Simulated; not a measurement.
Runs of the program on InPt. The structure is trigonal, space group R-3m (No. 166). The conventional cell has a = 3.165 Å, b = 3.165 Å, c = 12.986 Å, α = 90.00°, β = 90.00°, γ = 120.00°. Pt (site symmetry -3m) has 6 In at 2.83 Å and 6 Pt at 3.16 Å as nearest neighbours. Around In (site symmetry -3m) lie 6 Pt at 2.83 Å and 6 In at 3.16 Å. The cell comes from a database or a generator and needn't be the stable form of this composition.

```csv
potentials or basis,cutoff (eV),V0 of scaled cells (Å³/atom),B0 (GPa)
built-in PAW earlier set,710,17.86,155
built-in PAW,420,(a),155
PseudoDojo stringent,1143,17.86,155
PseudoDojo standard,1143,17.88,155
```

Alike in all rows: task equation of state; level PBEsol; no spin polarisation; cell as given; k mesh 10 × 10 × 10; smearing fermi-dirac 0.05 eV.

Task: Fill in the values left out.

Result: (a) 17.85.

Caveats: the cell was scaled at fixed shape and fractional positions, which overstates the stiffness of a crystal with free parameters, most of all of layers and chains.

Timing: 4 timed runs behind this (PBEsol equation of state; inputs of 2 atoms) needed 18 to 75 s of wall time each, on 2 threads of Arm Neoverse V1. The hosts were shared, so the times are rough. The program was a development build.
